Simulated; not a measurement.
**C2H6BFO: inputs that go wrong**

Aim: try 3 inputs for C2H6BFO as typed, read how each ends, and find what has to change.

Computed with an electronic-structure code, Gaussian basis. Level: the settings change from run to run.

### 1 The geometry

The geometry comes from an earlier relaxation with PBE0-D4 in a triple-zeta def2 set; it is a stationary point, not always the lowest conformer.

11 atoms, charge 0, spin multiplicity 1.

Atoms are counted from 1 here; the program's logs count them from 0.

Bond lengths: C1–O2 1.408 Å, C1–H6 1.092 Å, C1–H7 1.092 Å, C1–H8 1.093 Å, O2–B3 1.348 Å, B3–C4 1.569 Å, B3–F5 1.335 Å, C4–H9 1.094 Å, C4–H10 1.090 Å, C4–H11 1.094 Å. Angles: O2–C1–H6 109.0°, O2–C1–H7 108.9°, O2–C1–H8 112.4°, H6–C1–H7 108.6°, H6–C1–H8 108.9°, H7–C1–H8 108.9°, C1–O2–B3 123.8°, O2–B3–C4 126.0°, O2–B3–F5 114.4°, C4–B3–F5 119.6°, B3–C4–H9 111.5°, B3–C4–H10 111.3°, B3–C4–H11 111.4°, H9–C4–H10 108.1°, H9–C4–H11 106.4°, H10–C4–H11 108.0°.

Coordinates:

```csv
atom,x (Å),y (Å),z (Å)
C1,-1.36439,0.71111,0.53848
O2,-0.24103,1.22779,-0.13530
B3,0.81858,0.48267,-0.50887
C4,0.99323,-1.05786,-0.27056
F5,1.77923,1.16520,-1.13604
H6,-1.45847,1.20712,1.50686
H7,-2.25907,0.92428,-0.05004
H8,-1.29404,-0.36768,0.69815
H9,0.94755,-1.30703,0.79402
H10,1.94744,-1.41279,-0.66008
H11,0.19627,-1.62980,-0.75602
```

### 2 Attempt 1

The input, in.yaml:

```yaml
crystal:
  periodic: [false, false, false]
  atoms:
    - {symbol: C, position_ang: [-1.705492, 0.888882, 0.673095]}
    - {symbol: O, position_ang: [-0.301293, 1.534736, -0.169121]}
    - {symbol: B, position_ang: [1.023229, 0.603334, -0.636091]}
    - {symbol: C, position_ang: [1.241532, -1.322326, -0.338198]}
    - {symbol: F, position_ang: [2.224032, 1.456501, -1.420053]}
    - {symbol: H, position_ang: [-1.823084, 1.508904, 1.883577]}
    - {symbol: H, position_ang: [-2.823836, 1.155347, -0.062552]}
    - {symbol: H, position_ang: [-1.617546, -0.459598, 0.872685]}
    - {symbol: H, position_ang: [1.184443, -1.633791, 0.992529]}
    - {symbol: H, position_ang: [2.434297, -1.765991, -0.825096]}
    - {symbol: H, position_ang: [0.245343, -2.037249, -0.945029]}
basis:
  gaussian: {orbitals: cc-pVDZ, final_grid: {core_spheres: 1, valence_spheres: 1, degree: 1}}
total_charge: 1
magnetization: {spin_polarized: true, initial_magnetization: 1}
hamiltonian: {xc: {name: wB97M-V}}
```

Launch:

```
dft run in.yaml --threads 4 --pin off --events-out ev --progress --plain --max-ram 10444MiB
```

The log of the run:

```text
Functional definition: wB97M-V
  name "wB97M-V"
  cite "Mardirossian & Head-Gordon, J. Chem. Phys. 144, 214110 (2016) doi:10.1063/1.4952647"
  cite "Becke, J. Chem. Phys. 107, 8554 (1997) doi:10.1063/1.475007"
  cite "Vydrov & Van Voorhis, J. Chem. Phys. 133, 244103 (2010) doi:10.1063/1.3521275"
  # Of w^i u^j: cxij and so on, Table III.
  parameter omega = 0.3/bohr
  parameter cx = 0.15
  parameter cx01 = 1.007
  parameter cx10 = 0.259
  parameter css00 = 0.443
  parameter css04 = -1.437
  parameter css10 = -4.535
  parameter css20 = -3.390
  parameter css43 = 4.278
  parameter cos00 = 1.000
  parameter cos10 = 1.358
  parameter cos20 = 2.924
  parameter cos21 = -8.812
  parameter cos60 = -1.390
  parameter cos61 = 9.142
  parameter b = 6.0
  parameter c = 0.01
  gx(w, u) = 1 - cx + cx01*u + cx10*w
  gss(w, u) = css00 + css04*u^4 + css10*w + css20*w^2 + css43*w^4*u^3
  gos(w, u) = cos00 + cos10*w + (cos20 + cos21*u)*w^2 + (cos60 + cos61*u)*w^6
  exchange = spin_sum(e_x_unif_sr(omega)*gx(b97_w, b97_u_x)) + cx*exact_x_sr(omega) + exact_x_lr(omega)
  correlation = spin_sum(e_c_pw_mod_same_spin*gss(b97_w, b97_u_same))
      + integral(e_c_pw_mod_opposite_spin*gos(b97_w_opposite, b97_u_opposite)) + vv10(b, c)
919 factors; integrals over basis functions are off by at most 1.3e-3 eV
291 factors; integrals over basis functions are off by at most 1.1e-5 eV
mean field evaluation 1: about -7578.5391 eV, gradient 5.4e1 eV
mean field evaluation 2: about -7554.1354 eV, gradient 9.8e1 eV
mean field evaluation 4: about -7591.4533 eV, gradient 7.0e0 eV
mean field evaluation 8: about -7592.0167 eV, gradient 1.0e0 eV
mean field evaluation 16: about -7560.2123 eV, gradient 1.4e-1 eV
mean field -7560.21276717 eV, -277.8326946972 hartree, gradient 7.5e-5 eV, S^2 0.758223; 0 other end points of the search recorded, 0 dependent functions left out
reference -7560.21288122 eV, -277.8326988884 hartree; 20, 19 occupied and 80, 81 virtual orbitals, 919 factors
Total energy: -7560.21288122 eV, -277.8326988884 hartree
```

It took 7.5 s on 4 threads of Arm Neoverse V1, shared host.

What is wrong: It ended without an error, which proves nothing about the input. The integration grid is far too coarse. It also asks for charge 1 and multiplicity 2, another species or state than the molecule above. Its coordinates are also moved off the relaxed structure (shortest distance 1.36 Å, against 1.09 Å), and have to be restored too. Its energy carries the error of the grid. Cure: drop final_grid and take the default grid, and set charge and spin to those of the species named.

### 3 Attempt 2

The input, in.yaml:

```yaml
crystal:
  periodic: [false, false, false]
  atoms:
    - {symbol: C, position_ang: [-1.364394, 0.711106, 0.538476]}
    - {symbol: O, position_ang: [-0.241034, 1.227789, -0.135297]}
    - {symbol: B, position_ang: [0.818583, 0.482667, -0.508872]}
    - {symbol: C, position_ang: [0.993226, -1.057861, -0.270558]}
    - {symbol: F, position_ang: [1.779226, 1.165201, -1.136042]}
    - {symbol: H, position_ang: [-1.458467, 1.207123, 1.506862]}
    - {symbol: H, position_ang: [-2.259069, 0.924278, -0.050042]}
    - {symbol: H, position_ang: [-1.294037, -0.367678, 0.698148]}
    - {symbol: H, position_ang: [0.947554, -1.307033, 0.794024]}
    - {symbol: H, position_ang: [1.947438, -1.412793, -0.660077]}
    - {symbol: H, position_ang: [0.196274, -1.629799, -0.756023]}
basis:
  gaussian: {orbitals: "6-31G*", fitting: {mean_field: cc-pVTZ-jkfit}, point_charges: [{charge: 1.00, position_ang: [6.876, 0.368, 0.946]}]}
magnetization: {spin_polarized: true, initial_magnetization: 1}
hamiltonian: {xc: {name: SPW92}}
output: {forces: true}
```

Launched as before.

The log of the run:

```text
Error: a molecule whose nuclei and cores have a total charge of 40 cannot have a net charge of 0 together with 1 unpaired electrons
```

Run time: 0.05 s. Hardware: 4 threads of Arm Neoverse V1, shared host.

**Diagnosis.** The program refused the input. The number of unpaired electrons doesn't fit the electron count. To mend it, make charge and initial_magnetization agree: an even electron count takes an even number of unpaired electrons, and remove the point charge.

### 4 Attempt 3

The input, in.yaml:

```yaml
crystal:
  periodic: [false, false, false]
  atoms:
    - {symbol: C, position_ang: [-1.364394, 0.711106, 0.538476]}
    - {symbol: O, position_ang: [-0.241034, 1.227789, -0.135297]}
    - {symbol: B, position_ang: [0.818583, 0.482667, -0.508872]}
    - {symbol: C, position_ang: [0.993226, -1.057861, -0.270558]}
    - {symbol: F, position_ang: [1.779226, 1.165201, -1.136042]}
    - {symbol: H, position_ang: [-1.458467, 1.207123, 1.506862]}
    - {symbol: H, position_ang: [-2.259069, 0.924278, -0.050042]}
    - {symbol: H, position_ang: [-1.294037, -0.367678, 0.698148]}
    - {symbol: H, position_ang: [0.947554, -1.307033, 0.794024]}
    - {symbol: H, position_ang: [1.947438, -1.412793, -0.660077]}
    - {symbol: H, position_ang: [0.196274, -1.629799, -0.756023]}
basis:
  gaussian: {orbitals: def2-SVPD, point_charges: [{charge: 2.00, position_ang: [4.840, -0.419, 0.769]}]}
hamiltonian: {xc: {name: M06-2X}}
```

Launched as before.

The log of the run:

```text
Error: YAML parse error: error: line 17 column 19: hamiltonian.xc: no functional is named "M06-2X"; the names, which are not case-sensitive, are SVWN5, SPW92, PBE, PBE0, PBEsol, revPBE, revPBE0, RPBE, rPW86-PBE, HSE06, wPBEh, LC-wPBE, HISS, HF, BLYP, B3LYP, B3LYP5, BHLYP, CAM-B3LYP, r2SCAN, r2SCANh, r2SCAN0, r2SCAN50, B97, wB97, wB97X, wB97X-V, B97M-V, wB97M-V, B2PLYP, B2GP-PLYP, PBE0-DH, PBE-QIDH
  --> <input>:17:19
   |
15 | basis:
16 |   gaussian: {orbitals: def2-SVPD, point_charges: [{charge: 2.00, position_ang: [4.8…
17 | hamiltonian: {xc: {name: M06-2X}}
   |                   ^ hamiltonian.xc: no functional is named "M06-2X"; the names, which are not case-sensitive, are SVWN5, SPW92, PBE, PBE0, PBEsol, revPBE, revPBE0, RPBE, rPW86-PBE, HSE06, wPBEh, LC-wPBE, HISS, HF, BLYP, B3LYP, B3LYP5, BHLYP, CAM-B3LYP, r2SCAN, r2SCANh, r2SCAN0, r2SCAN50, B97, wB97, wB97X, wB97X-V, B97M-V, wB97M-V, B2PLYP, B2GP-PLYP, PBE0-DH, PBE-QIDH
```

Run time: 0.05 s. Hardware: 4 threads of Arm Neoverse V1, shared host.

**Diagnosis.** The program refused the input. The method's name isn't one that the program takes here. To mend it, name a functional that the program knows, and remove the point charge.

### 5 How the tries ended

```csv
attempt,level,ended,cause,time
1,wB97M-V/cc-pVDZ,converged,the integration grid is far too coarse,7.5 s
2,SPW92/6-31G*,refused,the number of unpaired electrons doesn't fit the electron count,0.05 s
3,M06-2X/def2-SVPD,refused,the method's name isn't one that the program takes here,0.05 s
```

1 converged, 2 refused. A refusal costs next to no computing time. The dangerous case is the input that converges on a wrong geometry, charge, spin, basis or grid: often only a look at the input shows it.
